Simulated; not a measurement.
# Li3Hg: response to strain

Aim: deform Li3Hg (equal xx and yy strain of +1 %) and compute stress, forces and field gradients with LAPW, PAW and all-electron datasets made for the crystal.

Program: an electronic-structure code. Level of theory: DFT LDA, scalar-relativistic. These are calculated values, not measurements.

**1. The structure to begin with**

Symmetry: Fm-3m, No. 225, cubic system. Conventional cell: a = 6.561 Å, b = 6.561 Å, c = 6.561 Å, α = 90.00°, β = 90.00°, γ = 90.00°. Li (site symmetry -43m) is surrounded by 4 Li at 2.84 Å and 4 Hg at 2.84 Å. Li (site symmetry m-3m) is surrounded by 8 Li at 2.84 Å. Hg (site symmetry m-3m) has 8 Li at 2.84 Å in its first shell of neighbours.

Structure file:

```cif
data_structure
_symmetry_space_group_name_H-M 'P 1'
_symmetry_Int_Tables_number 1
_cell_length_a 4.6393
_cell_length_b 4.6393
_cell_length_c 4.6393
_cell_angle_alpha 60.000
_cell_angle_beta 60.000
_cell_angle_gamma 60.000
_cell_volume 70.61
loop_
_atom_site_label
_atom_site_type_symbol
_atom_site_fract_x
_atom_site_fract_y
_atom_site_fract_z
_atom_site_occupancy
Li1 Li 0.25000 0.25000 0.25000 1
Li2 Li 0.75000 0.75000 0.75000 1
Li3 Li 0.50000 0.50000 0.50000 1
Hg1 Hg 0.00000 0.00000 0.00000 1
```

Atoms are numbered in the order of the input: Li1, Li2, Li3, Hg4.

**2. The deformed structure**

Space group Fm-3m before, I4/mmm after.

**3. LAPW, all electrons**

Contents of input.yaml:

```yaml
crystal:
  lattice:
    - [0.0, 3.313305, 3.2805]
    - [3.313305, 0.0, 3.2805]
    - [3.313305, 3.313305, 0.0]
  atoms:
    - { symbol: Li, position: [0.25, 0.25, 0.25] }
    - { symbol: Li, position: [0.75, 0.75, 0.75] }
    - { symbol: Li, position: [0.5, 0.5, 0.5] }
    - { symbol: Hg, position: [0.0, 0.0, 0.0] }
kpoints:
  mp_grid: { grid: [10, 10, 10] }
  band_path:
    path:
      - [0.0, 0.0, 0.0]
      - [0.0, 0.5, 0.5]
      - [0.25, 0.75, 0.5]
      - [0.0, 0.5, 0.0]
      - [0.0, 0.0, 0.0]
      - [0.5, 0.5, 0.0]
      - [0.3775125, 0.6224875, 0.0]
      - [-0.3775125, 0.3775125, 0.0]
      - [0.0, 0.0, 0.0]
    npoints: 5
scf:
  occupations: { method: fermi_dirac, width: 0.08 }
hamiltonian:
  xc: lda
  pseudopotentials: { kind: all_electron, lapw: { basis_error: 0.0005 } }
output:
  forces: true
  stress: true
  eigenvalues: true
```

Command:

```console
$ dft run input.yaml --threads 1 --pin off --max-ram 4096MiB --backend cpu --events-out ev --progress --plain --runs-dir out
```

The log of the run, shortened:

```text
LAPW: plane waves up to 6.783 Å⁻¹, error target 5.0e-4 eV per atom; small_component_spin mean_spin; Li in spheres of 1.134 Å, 3 of its electrons in bands, Dirac shells []; Hg in spheres of 1.726 Å, 34 of its electrons in bands, Dirac shells []
[...]
Pseudopotentials: kind: all_electron
Pseudopotential: Li, LAPW, valence charge 3, Koelling and Harmon's equation, gaussian nucleus
Pseudopotential: Hg, LAPW, valence charge 34, Koelling and Harmon's equation, gaussian nucleus
Functional definition: SPW92
[...]
Crystal: 4 atoms, lattice volume = 72.027 Å³
Basis set: ecut = 175.31016987658495 eV, 363 PW (Γ), exchange–correlation at level 2
Bands: 26, of which v1, the nominal top of the filled ones, is band 22 counted from 1 (21 counted from 0)
Symmetry: 16 space group operations
Space group: I4/mmm (ITA 139), of the structure as read, at distance tolerance 4.2e-5 Å
k-points: 102 of 1000
[...]
SCF iter   1: F=—  HF=-534145.789227 eV  |F-HF|=—  |Δ(HF+E_count)|=         —  Δρ=1.14e-2  dr2=1.75e-1  ethr=4.05e-4  ⟨swp⟩=2.4  Hψ=17334  notcnv=0
[...]
SCF iter   9: F=-534145.251822 eV  HF=-534145.251822 eV  |F-HF|=1.30e-8  |Δ(HF+E_count)|=   3.12e-7  Δρ=3.40e-6  dr2=1.84e-8  ethr=2.61e-10  ⟨swp⟩=2.9  Hψ=7924  notcnv=0
[...]
NSCF: frozen V_eff on 41 k-points
SCF converged after 9 iterations
Free energy (F): -534145.251822 eV
[...]
E sigma→0 (E₀):  -534145.233394 eV
Entropy (-TS):   -0.036854 eV (-9.214 meV/atom)
Fermi energy:    6.806039 eV
[...]
--- Forces (eV/Å), atoms counted from 1 ---
  atom   1  Li     0.00000000     0.00000000     0.00000000
  atom   2  Li     0.00000000     0.00000000     0.00000000
  atom   3  Li     0.00000000    -0.00000000     0.00000000
  atom   4  Hg     0.00000000     0.00000000    -0.00000000
[...]
--- Stress (GPa, compression-positive) ---
       -3.296075       0.000000       0.000000
        0.000000      -3.296075      -0.000000
        0.000000      -0.000000      -3.263663
  P = ⅓ Tr σ = -3.2853 GPa (-32.853 kbar)
--- Band table (eV; the first three rows and the last of 102) ---
  k-point 0: bands = ["-108.5529", "-86.6350", "-86.6334", "-86.6334", "-86.6331", "-86.6322", "-86.6319", "-86.6319", "-56.8296", "-56.8291", "-56.8291", "-38.7977", "-38.3872", "-38.3792", "-0.3259", "-0.3259", "-0.3232", "-0.1680", "-0.1666", "0.4209", "9.8734", "9.9164", "9.9164", [...]
[...]
```

Run time: 34 s. Hardware: 1 thread of Arm Neoverse V2, shared host; peak memory 0.49 GiB.

In short: pressure -3.29 GPa; no gap.

**4. Frozen-core PAW**

Contents of input.yaml:

```yaml
crystal:
  lattice:
    - [0.0, 3.313305, 3.2805]
    - [3.313305, 0.0, 3.2805]
    - [3.313305, 3.313305, 0.0]
  atoms:
    - { symbol: Li, position: [0.25, 0.25, 0.25] }
    - { symbol: Li, position: [0.75, 0.75, 0.75] }
    - { symbol: Li, position: [0.5, 0.5, 0.5] }
    - { symbol: Hg, position: [0.0, 0.0, 0.0] }
kpoints:
  mp_grid: { grid: [10, 10, 10] }
scf:
  occupations: { method: fermi_dirac, width: 0.08 }
hamiltonian:
  xc: lda
  pseudopotentials: { kind: paw }
output:
  forces: true
  stress: true
  eigenvalues: true
  efg: { contact_densities: true }
  write_density: true
  write_potential: true
  elf: true
  volumetric_format: npy
```

Command:

```console
$ dft run input.yaml --threads 1 --pin off --max-ram 4096MiB --backend cpu --events-out ev --progress --plain --runs-dir out
```

The log of the run:

```text
Hg: output.efg is read without spin–orbit coupling, which moves field gradients at and beside such atoms by some per cent and up to a factor of two; PAW files take it under magnetization.noncollinear and magnetization.spin_orbit
Engine: dft
Pseudopotentials: kind: paw
Pseudopotential: Li, paw, valence charge 3, recommended cutoff 420 eV (normal)
Pseudopotential: Hg, paw, valence charge 20, recommended cutoff 420 eV (normal)
[... 1 set-up line as earlier in the session ...]
  exchange = slater_x
  correlation = pw_c
Crystal: 4 atoms, lattice volume = 72.027 Å³
Basis set: ecut = 420 eV, 1411 PW (Γ)
Bands: 19, of which v1, the nominal top of the filled ones, is band 15 counted from 1 (14 counted from 0)
[... 2 set-up lines as earlier in the session ...]
k-points: 102 of 1000
Non-local potential: Li, projectors of the file, l = 0: 3, l = 1: 2, l = 2: 1
Non-local potential: Hg, projectors of the file, l = 0: 3, l = 1: 2, l = 2: 2, l = 3: 1
PAW form: soft (Blöchl's): semilocal exchange-correlation on the pseudo side does not see the compensation charge
PAW frozen core: Hg, regenerated for the run's functional, and the local potential with it (the file was generated under x = pbe(κ = 0.804, μ = 0.2195149727645171), c = pbe(β = 0.06672455060314922))
PAW one-centre angular grid: Li, 110 points (default); XC on 64 Gauss nodes
PAW one-centre angular grid: Hg, 590 points (default); XC on 64 Gauss nodes
Initial density: superposition of atomic densities (neutral atoms: chi_scale 0, normalization atom), corrected by the library's trained network
Initial wavefunctions: pseudopotential atomic-orbital guess
Functional: x = slater, c = lda
SCF iter   1: F=—  HF=-14128.668802 eV  |F-HF|=—  |Δ(HF+E_count)|=         —  Δρ=4.89e-3  dr2=5.59e-3  ethr=1.77e-3  ⟨swp⟩=4.6  Hψ=8026  notcnv=0
preconditioner: auto → Kerker (q_TF=auto, 2.344 Å⁻¹)  [metal: Δε(μ)=0.005 eV  Ē_g=9.208 eV  σ=0.080 eV  W_gap=0.01  n_scr=14 (ndim 8)  ℏωp=16.9 eV  f_vac=0.000  D(μ)=1.77/eV (n_scr^D=14)]
SCF iter   2: F=—  HF=-14128.655547 eV  |F-HF|=—  |Δ(HF+E_count)|=   1.33e-2  Δρ=2.27e-3  dr2=1.22e-3  ethr=1.93e-5  ⟨swp⟩=2.2  Hψ=3898  notcnv=0  defer=1
SCF iter   3: F=—  HF=-14128.653022 eV  |F-HF|=—  |Δ(HF+E_count)|=   2.53e-3  Δρ=3.06e-4  dr2=5.44e-5  ethr=4.21e-6  ⟨swp⟩=2.0  Hψ=3031  notcnv=0  defer=1
SCF iter   4: F=—  HF=-14128.653013 eV  |F-HF|=—  |Δ(HF+E_count)|=   8.43e-6  Δρ=8.81e-5  dr2=1.07e-5  ethr=1.87e-7  ⟨swp⟩=1.9  Hψ=2088  notcnv=0  defer=1
SCF iter   5: F=—  HF=-14128.653010 eV  |F-HF|=—  |Δ(HF+E_count)|=   2.65e-6  Δρ=2.84e-5  dr2=1.05e-6  ethr=3.70e-8  ⟨swp⟩=2.0  Hψ=2172  notcnv=0  defer=1
SCF iter   6: F=-14128.653010 eV  HF=-14128.653010 eV  |F-HF|=1.63e-8  |Δ(HF+E_count)|=   3.02e-7  Δρ=6.34e-6  dr2=4.47e-8  ethr=3.45e-10  ⟨swp⟩=6.2  Hψ=11057  notcnv=0
SCF 1 converged in 6 iterations: F = -14128.653010 eV  dr2 = 4.47e-8
SCF converged after 6 iterations
Free energy (F): -14128.653010 eV
Harris-Foulkes:  -14128.653010 eV  (|F-HF|=1.63e-8)
Internal energy: -14128.616154 eV  (E = F + TS)
E sigma→0 (E₀):  -14128.634582 eV
Entropy (-TS):   -0.036856 eV (-9.214 meV/atom)
Fermi energy:    5.871479 eV
--- Per-component energies (eV) ---
  E_band       = -797.793105
  E_kinetic    = 668.843287
  E_local      = -3893.216895  (includes V_loc(G=0)·N_el)
  E_nonlocal   = -21.123074
  E_hartree    = 1615.564313
  E_xc         = -250.441416
  E_vxc        = -303.021327  (∫ρ·V_xc dr)
  E_paw        = -9709.459730  (= ΣΔE_a)
  E_vpaw       = -480.412797  (= ΣTr[D̂ρ^β])
  E_aug_tail   = 0.000833  (compensation charges beyond the density's cutoff)
  E_ewald      = -2539.359564
  E_core_change = 0.576093  (= ΣΔE_core)
  E_smearing   = -0.036856  (= −TS)
  E_closure    = -0.000000  (closes the sum)
  Σ components = -14128.653010   (vs F -14128.653010, Δ=0.00e0)
--- Forces (eV/Å), atoms counted from 1 ---
  atom   1  Li     0.00000000    -0.00000000     0.00000000
  atom   2  Li    -0.00000000     0.00000000     0.00000000
  atom   3  Li     0.00000000     0.00000000     0.00000000
  atom   4  Hg    -0.00000000    -0.00000000     0.00000000
  max |Σ_I F_I| component: 3.47e-18 eV/Å
--- Stress (GPa, compression-positive) ---
       -3.307199       0.000000       0.000000
        0.000000      -3.307199       0.000000
        0.000000       0.000000      -3.274706
  P = ⅓ Tr σ = -3.2964 GPa (-32.964 kbar)
--- PAW observables at the nuclei: V_zz in 10²¹ V/m², potentials from the cell's mean, atoms counted from 1 ---
  atom   1  Li V_zz =    +0.003050   η = 0.0000   by run symmetry: allowed
            electrostatic potential = -166.473734 V   contact ρ = 91.563009 e/Å³
  atom   2  Li V_zz =    +0.003050   η = 0.0000   by run symmetry: allowed
            electrostatic potential = -166.473734 V   contact ρ = 91.563009 e/Å³
  atom   3  Li V_zz =    +0.001895   η = 0.0000   by run symmetry: allowed
            electrostatic potential = -166.021022 V   contact ρ = 91.540031 e/Å³
  atom   4  Hg V_zz =    +0.153286   η = 0.0000   by run symmetry: allowed
            electrostatic potential = -16784.530464 V   contact ρ = 14075687.390679 e/Å³
--- Band table (eV; the first three rows and the last of 102) ---
  k-point 0: bands = ["-109.5215", "-57.7802", "-57.7797", "-57.7797", "-39.6996", "-39.2915", "-39.2835", "-1.2605", "-1.2605", "-1.2578", "-1.1026", "-1.1012", "-0.5131", "8.9390", "8.9819", "8.9819", "10.3515", "10.4024", "10.4024"]
  k-point 1: bands = ["-109.5215", "-57.7802", "-57.7797", "-57.7797", "-39.6995", "-39.2914", "-39.2837", "-1.2557", "-1.2525", "-1.2505", "-1.1046", "-1.1038", "-0.4360", "7.8230", "8.7429", "8.7574", "10.6858", "10.7600", "10.8042"]
  k-point 2: bands = ["-109.5215", "-57.7802", "-57.7797", "-57.7797", "-39.6993", "-39.2909", "-39.2843", "-1.2478", "-1.2355", "-1.2335", "-1.1063", "-1.1055", "-0.2055", "6.3080", "8.4066", "8.4161", "10.4486", "10.5208", "10.6506"]
  k-point 101: bands = ["-109.5215", "-57.7803", "-57.7797", "-57.7797", "-39.6986", "-39.2890", "-39.2867", "-1.2640", "-1.2608", "-1.0843", "-1.0843", "-1.0417", "1.3384", "4.2283", "5.5340", "5.5340", "8.1922", "10.5177", "15.0866"]
```

Wall time 9.7 s (1 thread of Arm Neoverse V2, shared host); peak memory 0.44 GiB.

Read from it: pressure -3.30 GPa; no gap; Vzz Li1 0 (by symmetry or below 0.004), Li3 0 (by symmetry or below 0.004), Hg4 0.15 (η = 0.00) (10²¹ V/m²).

The fields are shown in the conventional cell of this run's space group, carried over from its grid by interpolation.

Density in a lattice plane of the grid's cell (edges 4.69 and 6.56 Å, at 0.000 of the third edge), which holds Li and Hg.

Ten even steps from '0' (0.05 e/Å³) to '9' (17.53 e/Å³):
```
753100000000000135
221000000000000012
000000000000000000
000000001210000000
000000002420000000
000000001210000000
000000000000000000
000000000000000000
210000000000000001
530000000000000003
210000000000000001
000000000000000000
000000000000000000
000000001210000000
000000002420000000
000000001210000000
000000000000000000
221000000000000012
753100000000000135
974100000000000147
```
Columns run along the first of these edges and rows up along the second, over one cell in 18 and 20 even steps from the bottom left corner. Atoms in the plane (fractional): Li at (0.50, 0.75), Li at (0.50, 0.25), Li at (0.00, 0.50), Hg at (0.00, 0.00).

ELF in the same plane.

Ten even steps from ' ' (0.02) to '@' (1.00):
```
**++====--------::::::--------====++
======--------..      ..--------====
------------..    ..    ..----------
----------..  ..##@@##..  ..--------
--------::..  ==@@@@@@==  ..::------
--------::..  ::##@@##::  ..::------
    ..::::..      ..      ..::::..  
..      ..::::..      ..::::..      
@@##::  ..::----::::::----::..  ::##
@@@@==    ::--------------::    ==@@
@@##::  ..::----::::::----::..  ::##
..      ..::::..      ..::::..      
    ..::::..      ..      ..::::..  
--------::..  ::##@@##::  ..::------
--------::..  ==@@@@@@==  ..::------
----------..  ..##@@##..  ..--------
------------..    ..    ..----------
======--------..      ..--------====
**++====--------::::::--------====++
##**++==----------------------==++**
```
Columns run along the first of these edges and rows up along the second, over one cell in 18 and 20 even steps from the bottom left corner. Atoms in the plane (fractional): Li at (0.50, 0.75), Li at (0.50, 0.25), Li at (0.00, 0.50), Hg at (0.00, 0.00).

Both are smooth fields of the valence electrons: close to the nuclei they are not physical.

**5. All-electron PAW on datasets made for the crystal**

input.yaml: that of step 4 with these lines changed.

```diff
@@ -16,3 +16,3 @@
   xc: lda
-  pseudopotentials: { kind: paw }
+  pseudopotentials: { kind: all_electron, datasets: crystal }
 output:
@@ -22,5 +22 @@
   efg: { contact_densities: true }
-  write_density: true
-  write_potential: true
-  elf: true
-  volumetric_format: npy
```

Command:

```console
$ dft run input.yaml --threads 1 --pin off --max-ram 4096MiB --backend cpu --events-out ev --progress --plain --runs-dir out
```

The log of the run, shortened:

```text
[...]
Hg: output.efg is read without spin–orbit coupling, which moves field gradients at and beside such atoms by some per cent and up to a factor of two; PAW files take it under magnetization.noncollinear and magnetization.spin_orbit
[...]
[... 1 set-up line as earlier in the session ...]
Pseudopotential: Li, paw, valence charge 1, recommended cutoff 260 eV (normal), Koelling and Harmon's equation, gaussian nucleus
Pseudopotential: Hg, paw, valence charge 12, recommended cutoff 260 eV (normal), Koelling and Harmon's equation, gaussian nucleus
[... 1 set-up line as earlier in the session ...]
[...]
Crystal: 4 atoms, lattice volume = 72.027 Å³
Basis set: ecut = 260 eV, 685 PW (Γ)
Bands: 12, of which v1, the nominal top of the filled ones, is band 8 counted from 1 (7 counted from 0)
[... 2 set-up lines as earlier in the session ...]
[...]
        0.000000      -3.297298       0.000000
        0.000000       0.000000      -3.264856
  P = ⅓ Tr σ = -3.2865 GPa (-32.865 kbar)
--- PAW observables at the nuclei: V_zz in 10²¹ V/m², potentials from the cell's mean, atoms counted from 1 ---
  atom   1  Li V_zz =    +0.001456   η = 0.0000   by run symmetry: allowed
            electrostatic potential = -166.121492 V   contact ρ = 91.569614 e/Å³
  atom   2  Li V_zz =    +0.001456   η = 0.0000   by run symmetry: allowed
            electrostatic potential = -166.121492 V   contact ρ = 91.569614 e/Å³
  atom   3  Li V_zz =    -0.003040   η = 0.0000   by run symmetry: allowed
            electrostatic potential = -165.666436 V   contact ρ = 91.546430 e/Å³
  atom   4  Hg V_zz =    +0.156388   η = 0.0000   by run symmetry: allowed
            electrostatic potential = -16777.825156 V   contact ρ = 14066450.378211 e/Å³
--- Band table (eV; the first three rows and the last of 102) ---
  k-point 0: bands = ["-0.3260", "-0.3260", "-0.3233", "-0.1682", "-0.1668", "0.4209", "9.8734", "9.9164", "9.9164", "11.2884"]
[...]
```

Run time: 11 s. Hardware: 1 thread of Arm Neoverse V2, shared host; peak memory 0.51 GiB.

In short: pressure -3.29 GPa; no gap; Vzz Li1 0 (by symmetry or below 0.004), Li3 0 (by symmetry or below 0.004), Hg4 0.16 (η = 0.00) (10²¹ V/m²).

**6. Side by side**

Stress (GPa, compression positive):

```tsv
method	xx	yy	zz	yz	xz	xy
LAPW	-3.30	-3.30	-3.26	0.00	0.00	0.00
PAW	-3.31	-3.31	-3.27	0.00	0.00	0.00
crystal datasets	-3.30	-3.30	-3.26	0.00	0.00	0.00
```

| method | pressure (GPa) | Vzz Hg4 (10²¹ V/m²) | SCF cycles, by the record's count |
| --- | --- | --- | --- |
| LAPW | -3.29 | – | 9 |
| PAW | -3.30 | 0.15 | 6 |
| crystal datasets | -3.29 | 0.16 | 9 |

**7. Outcome**

| quantity | value |
| --- | --- |
| pressure | LAPW -3.29, PAW -3.30, crystal datasets -3.29 GPa |
| largest shear or deviatoric stress (LAPW) | 0.02 GPa |

The largest part of the stress beyond the pressure is 0.02 GPa in size, in the zz component; the atoms are carried along and not relaxed. No run of the undeformed cell stands beside it, so pressure and stress hold what the given cell had before the change, as far as its symmetry allows. PAW: stress within 0.02 GPa of LAPW. Crystal datasets: stress within 0.01 GPa of LAPW. Spin-orbit coupling is left out, though the cell holds Hg; in elements this heavy it can shift bands and gaps by tenths of an eV.
